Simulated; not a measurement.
# BaHg: a listed cell, distorted in several ways, part 2 of 2

Aim: see how energy, forces, stress and gap of BaHg answer to further strains and shifts, swapped elements, distortions that keep the symmetry. Nothing is relaxed unless a step says so.

DFT PBEsol, scalar-relativistic, plane waves, PAW. The steps go on from the part before.

**6. Substitution of an element, cell strained: Ba → Be, first probe**

Against the listed cell: Be takes all sites of Ba, and lengths are scaled by 0.794 as a first guess of the size; strain xx, yy, zz, yz, xz, xy = +4.4, +4.4, +4.4, +0.0, +0.0, +0.0 %.

input.yaml reads:

```yaml
crystal:
  lattice:
    - [3.4647564346, 0.0, 0.0]
    - [0.0, 3.4647564346, 0.0]
    - [0.0, 0.0, 3.4647564346]
  atoms:
    - { symbol: Be, position: [0.0, 0.0, 0.0] }
    - { symbol: Hg, position: [0.5, 0.5, 0.5] }
basis:
  ecutwfc: 420
kpoints:
  mp_grid: { grid: [6, 6, 6] }
hamiltonian:
  xc: pbesol
scf:
  occupations: { method: gaussian, width: 0.1 }
output:
  forces: true
  stress: true
  eigenvalues: true
```

The run is started by

```
dft run input.yaml --threads 1 --pin off --max-ram 1331MiB --backend cpu --events-out ev --progress --plain --runs-dir out
```

The log of the run, cut to the lines that bear on the results:

```text
Warning: RAYON_NUM_THREADS=1 ignored (pool sized by the plan → 1); use --threads N
[...]
Pseudopotentials: kind: paw
Pseudopotential: Be, paw, valence charge 2, recommended cutoff 420 eV (normal), Be.paw
Pseudopotential: Hg, paw, valence charge 20, recommended cutoff 420 eV (normal), Hg.paw
Functional definition: PBEsol
[...]
Crystal: 2 atoms, lattice volume = 41.593 Å³
Basis set: ecut = 420 eV, 799 PW (Γ), exchange–correlation on 48×48×48 points (8 copies of the dense FFT grid, shifted against one another)
Bands: 15, of which v1, the nominal top of the filled ones, is band 11 counted from 1 (10 counted from 0)
Symmetry: 48 space group operations
Space group: Pm-3m (ITA 221), of the structure as read, at distance tolerance 3.5e-5 Å
k-points: 20 of 216
[...]
SCF iter   1: F=—  HF=-13756.741316 eV  |F-HF|=—  |Δ(HF+E_count)|=         —  Δρ=4.02e-3  dr2=9.95e-3  ethr=1.77e-3  ⟨swp⟩=5.3  Hψ=1489  notcnv=0
[...]
SCF iter   6: F=-13756.737968 eV  HF=-13756.737968 eV  |F-HF|=2.07e-10  |Δ(HF+E_count)|=   3.75e-8  Δρ=2.34e-6  dr2=9.35e-10  ethr=2.01e-10  ⟨swp⟩=3.1  Hψ=1051  notcnv=0
[...]
SCF converged after 6 iterations
Free energy (F): -13756.737968 eV
[...]
E sigma→0 (E₀):  -13756.736619 eV
Entropy (-TS):   -0.002698 eV (-1.349 meV/atom)
Fermi energy:    9.396195 eV
[...]
--- Forces (eV/Å), atoms counted from 1 ---
  atom   1  Be    -0.00000000     0.00000000     0.00000000
  atom   2  Hg     0.00000000    -0.00000000     0.00000000
[...]
--- Stress (GPa, compression-positive) ---
      -13.333458       0.000000       0.000000
        0.000000     -13.333458      -0.000000
        0.000000       0.000000     -13.333458
  P = ⅓ Tr σ = -13.3335 GPa (-133.335 kbar)
--- Band table (eV; the first three rows and the last of 20) ---
  k-point 0: bands = ["-105.5660", "-53.9304", "-53.9304", "-53.9304", "0.9594", "2.1268", "2.1268", "2.9718", "2.9718", "2.9718", "12.1502", "12.1502", "12.1502", "14.0754", "18.0893"]
[...]
```

Run time: 1.9 s. Hardware: 1 thread of an x86-64 CPU, shared host; peak memory 0.3 GiB.

**7. Substitution of an element, cell strained: Ba → Be**

input.yaml, as its differences from that of step 6:

```diff
@@ -11,3 +11,3 @@
 kpoints:
-  mp_grid: { grid: [6, 6, 6] }
+  mp_grid: { grid: [12, 12, 12] }
 hamiltonian:
```

The run is started by

```
dft run input.yaml --threads 1 --pin off --max-ram 1331MiB --backend cpu --events-out ev --progress --plain --runs-dir out
```

The log of the run, cut to the lines that bear on the results:

```text
Warning: RAYON_NUM_THREADS=1 ignored (pool sized by the plan → 1); use --threads N
[...]
[... 4 set-up lines as earlier in the session ...]
[...]
Crystal: 2 atoms, lattice volume = 41.593 Å³
Basis set: ecut = 420 eV, 799 PW (Γ), exchange–correlation on 48×48×48 points (8 copies of the dense FFT grid, shifted against one another)
Bands: 15, of which v1, the nominal top of the filled ones, is band 11 counted from 1 (10 counted from 0)
[... 2 set-up lines as earlier in the session ...]
k-points: 84 of 1728
[...]
SCF iter   1: F=—  HF=-13756.715254 eV  |F-HF|=—  |Δ(HF+E_count)|=         —  Δρ=4.38e-3  dr2=1.19e-2  ethr=1.77e-3  ⟨swp⟩=5.3  Hψ=6332  notcnv=0
[...]
SCF iter   6: F=-13756.711269 eV  HF=-13756.711269 eV  |F-HF|=1.94e-8  |Δ(HF+E_count)|=   5.76e-7  Δρ=1.15e-5  dr2=2.16e-8  ethr=4.55e-10  ⟨swp⟩=5.9  Hψ=5532  notcnv=0
[...]
SCF converged after 6 iterations
Free energy (F): -13756.711269 eV
[...]
E sigma→0 (E₀):  -13756.708545 eV
Entropy (-TS):   -0.005449 eV (-2.725 meV/atom)
Fermi energy:    9.566976 eV
[...]
--- Forces (eV/Å), atoms counted from 1 ---
  atom   1  Be    -0.00000000     0.00000000     0.00000000
  atom   2  Hg     0.00000000    -0.00000000     0.00000000
[...]
--- Stress (GPa, compression-positive) ---
      -13.565783       0.000000       0.000000
        0.000000     -13.565783       0.000000
        0.000000       0.000000     -13.565783
  P = ⅓ Tr σ = -13.5658 GPa (-135.658 kbar)
--- Band table (eV; the first three rows and the last of 84) ---
  k-point 0: bands = ["-105.5728", "-53.9360", "-53.9360", "-53.9360", "0.9593", "2.1252", "2.1252", "2.9693", "2.9693", "2.9693", "12.1470", "12.1470", "12.1470", "14.0722", "18.0885"]
[...]
```

Run time: 4.3 s. Hardware: 1 thread of an x86-64 CPU, shared host; peak memory 0.35 GiB.

**8. The same system, input altered**

input.yaml, as its differences from that of step 7:

```diff
@@ -12,2 +12,3 @@
   mp_grid: { grid: [12, 12, 12] }
+  KSPACING: 0.3
 hamiltonian:
@@ -16,5 +17,6 @@
   occupations: { method: gaussian, width: 0.1 }
+  max_iter: 80
 output:
   forces: true
+  eigenvalues: true
   stress: true
-  eigenvalues: true
```

The run is started by

```
dft run input.yaml --threads 1 --pin off --max-ram 1331MiB --backend cpu --events-out ev --progress --plain --runs-dir out
```

The log of the run:

```text
Error: YAML parse error: error: line 13 column 3: unknown field `KSPACING`, expected one of mp_grid, list, band_path, initial_grid, further_shifts
  --> <input>:13:3
   |
11 | kpoints:
12 |   mp_grid: { grid: [12, 12, 12] }
13 |   KSPACING: 0.3
   |   ^ unknown field `KSPACING`, expected one of mp_grid, list, band_path, initial_grid, further_shifts
14 | hamiltonian:
15 |   xc: pbesol
   |
```

Wall time 0.03 s (1 thread, shared host); peak memory 0.05 GiB.

**9. What went wrong**

Nothing was computed: the input was turned down at the start. It says: «line 13 column 3: unknown field `KSPACING`, expected one of mp_grid, list, band_path, initial_grid, further_shifts»

The suspect setting: kpoints.KSPACING is 0.3. The input holds a keyword that this program doesn't have at that place; such names come from other codes or other sections.

Fix: delete kpoints.KSPACING.

**10. A change within a subgroup**

The change: strain xx, yy, zz, yz, xz, xy = -3.3, -3.3, -3.3, +1.0, +1.0, -1.0 %.

input.yaml reads:

```yaml
crystal:
  lattice:
    - [4.0406102331, -0.0417876004, 0.0417876004]
    - [-0.0417876004, 4.0406102331, 0.0417876004]
    - [0.0417876004, 0.0417876004, 4.0406102331]
  atoms:
    - { symbol: Ba, position: [0.0, 0.0, 0.0] }
    - { symbol: Hg, position: [0.5, 0.5, 0.5] }
basis:
  ecutwfc: 420
kpoints:
  mp_grid: { grid: [9, 9, 9] }
hamiltonian:
  xc: pbesol
scf:
  occupations: { method: gaussian, width: 0.1 }
output:
  forces: true
  stress: true
  eigenvalues: true
```

The run is started by

```
dft run input.yaml --threads 1 --pin off --max-ram 1331MiB --backend cpu --events-out ev --progress --plain --runs-dir out
```

The log of the run, cut to the lines that bear on the results:

```text
Warning: RAYON_NUM_THREADS=1 ignored (pool sized by the plan → 1); use --threads N
[...]
[... 4 set-up lines as earlier in the session ...]
[...]
Crystal: 2 atoms, lattice volume = 65.948 Å³
Basis set: ecut = 420 eV, 1309 PW (Γ), exchange–correlation on 60×60×60 points (8 copies of the dense FFT grid, shifted against one another)
Bands: 19, of which v1, the nominal top of the filled ones, is band 15 counted from 1 (14 counted from 0)
Symmetry: 12 space group operations
Space group: R-3m (ITA 166), of the structure as read, at distance tolerance 4.0e-5 Å
k-points: 85 of 729
[...]
SCF iter   1: F=—  HF=-19531.765767 eV  |F-HF|=—  |Δ(HF+E_count)|=         —  Δρ=2.23e-3  dr2=3.79e-3  ethr=1.77e-3  ⟨swp⟩=7.4  Hψ=9486  notcnv=0
[...]
SCF iter   6: F=-19531.764379 eV  HF=-19531.764379 eV  |F-HF|=2.25e-8  |Δ(HF+E_count)|=  2.07e-10  Δρ=5.86e-6  dr2=3.82e-8  ethr=3.33e-10  ⟨swp⟩=7.8  Hψ=8560  notcnv=0
[...]
SCF converged after 6 iterations
Free energy (F): -19531.764379 eV
[...]
E sigma→0 (E₀):  -19531.762324 eV
Entropy (-TS):   -0.004111 eV (-2.055 meV/atom)
Fermi energy:    11.327581 eV
[...]
--- Forces (eV/Å), atoms counted from 1 ---
  atom   1  Ba    -0.00000000     0.00000000    -0.00000000
  atom   2  Hg    -0.00000000     0.00000000    -0.00000000
[...]
--- Stress (GPa, compression-positive) ---
        1.089316       0.484239      -0.484239
        0.484239       1.089316      -0.484239
       -0.484239      -0.484239       1.089316
  P = ⅓ Tr σ = 1.0893 GPa (10.893 kbar)
--- Band table (eV; the first three rows and the last of 85) ---
  k-point 0: bands = ["-104.0694", "-52.4466", "-52.4272", "-52.4272", "-16.9118", "-1.8980", "-1.8649", "-1.8649", "3.8985", "3.8985", "4.1560", "4.2106", "4.2106", "4.8767", "12.1291", "12.1291", "15.1528", "15.1528", "15.2573"]
[...]
```

Wall time 11 s (1 thread of an x86-64 CPU, shared host); peak memory 0.41 GiB.

**11. Changing settings: mp_grid.grid [3, 3, 3]**

input.yaml, as its differences from that of step 10:

```diff
@@ -11,3 +11,3 @@
 kpoints:
-  mp_grid: { grid: [9, 9, 9] }
+  mp_grid: { grid: [3, 3, 3] }
 hamiltonian:
@@ -18,3 +18,3 @@
   forces: true
+  eigenvalues: true
   stress: true
-  eigenvalues: true
```

The run is started by

```
dft run input.yaml --threads 1 --pin off --max-ram 1331MiB --backend cpu --events-out ev --progress --plain --runs-dir out
```

The log of the run, cut to the lines that bear on the results:

```text
Warning: RAYON_NUM_THREADS=1 ignored (pool sized by the plan → 1); use --threads N
[...]
[... 4 set-up lines as earlier in the session ...]
[...]
Crystal: 2 atoms, lattice volume = 65.948 Å³
Basis set: ecut = 420 eV, 1309 PW (Γ), exchange–correlation on 60×60×60 points (8 copies of the dense FFT grid, shifted against one another)
Bands: 19, of which v1, the nominal top of the filled ones, is band 15 counted from 1 (14 counted from 0)
[... 2 set-up lines as earlier in the session ...]
k-points: 6 of 27
[...]
SCF iter   1: F=—  HF=-19531.642927 eV  |F-HF|=—  |Δ(HF+E_count)|=         —  Δρ=1.63e-3  dr2=1.23e-3  ethr=1.77e-3  ⟨swp⟩=7.3  Hψ=662  notcnv=0
[...]
SCF iter   6: F=-19531.642839 eV  HF=-19531.642839 eV  |F-HF|=1.22e-9  |Δ(HF+E_count)|=   3.40e-9  Δρ=2.28e-6  dr2=3.79e-9  ethr=1.09e-10  ⟨swp⟩=4.5  Hψ=492  notcnv=0
[...]
SCF converged after 6 iterations
Free energy (F): -19531.642839 eV
[...]
E sigma→0 (E₀):  -19531.622265 eV
Entropy (-TS):   -0.041149 eV (-20.574 meV/atom)
Fermi energy:    10.906603 eV
[...]
--- Forces (eV/Å), atoms counted from 1 ---
  atom   1  Ba    -0.00000000     0.00000000     0.00000000
  atom   2  Hg    -0.00000000     0.00000000    -0.00000000
[...]
--- Stress (GPa, compression-positive) ---
        0.369842       0.391444      -0.391444
        0.391444       0.369842      -0.391444
       -0.391444      -0.391444       0.369842
  P = ⅓ Tr σ = 0.3698 GPa (3.698 kbar)
--- Band table (eV; the first three rows and the last of 6) ---
  k-point 0: bands = ["-104.0457", "-52.4316", "-52.4058", "-52.4058", "-16.8811", "-1.8738", "-1.8315", "-1.8315", "3.9019", "3.9019", "4.1577", "4.2184", "4.2184", "4.8712", "12.1491", "12.1491", "15.1537", "15.1537", "15.2526"]
[...]
```

Wall time 2.1 s (1 thread of an x86-64 CPU, shared host); peak memory 0.32 GiB.

```
    run     ending   energy change  pressure (GPa)  gap (eV)  force (eV/Å)  cycles   time
step 10  converged               0             1.1      0.00          0.00       6   11 s
variant  converged  +60.8 meV/atom             0.4      0.00          0.00       6  2.1 s
```

Changing the k-point mesh moves the energy by +60.8 meV/atom, and the pressure goes from 1.1 to 0.4 GPa. Sampling errors of the energy have no fixed sign. Cost: 2.1 s against 11 s. These settings are too coarse to quote as the system's properties.

**12. Results**

The summary covers parts 1 to 2.

```
step                                                case  energy (meV/atom)  pressure (GPa)  largest force (eV/Å)  gap on the mesh (eV)
   2                a distortion that keeps the symmetry               +0.0            -3.1                  0.00                  0.00
   4                a distortion that keeps the symmetry              -48.2            -1.9                  0.00                  0.00
   5                      a distortion of lower symmetry              -14.3            -0.2                  0.48                  0.00
   7  substitution of an element, cell strained: Ba → Be                n/a           -13.6                  0.00                  0.00
  10                          a change within a subgroup             -66.6*             1.1                  0.00                  0.00
```

Energies are counted from step 2, with the smearing taken to zero; a star marks another k mesh, which can shift energies by itself, so starred rows don't rank against the others. Other atoms or functionals have another zero of energy (n/a). A gap of 0.00 means none on the mesh at this level.

**Reading.** Among the distorted cells of the listed formula and level the largest force, 0.48 eV/Å, comes in step 5, shared by 2 atoms. The pressure is 1.1 GPa in the smallest cell and -3.1 GPa in the largest; between them shape and moved atoms count too. The distorted cells of the listed formula and level show no gap on the mesh. The runs treat Hg without spin-orbit coupling.
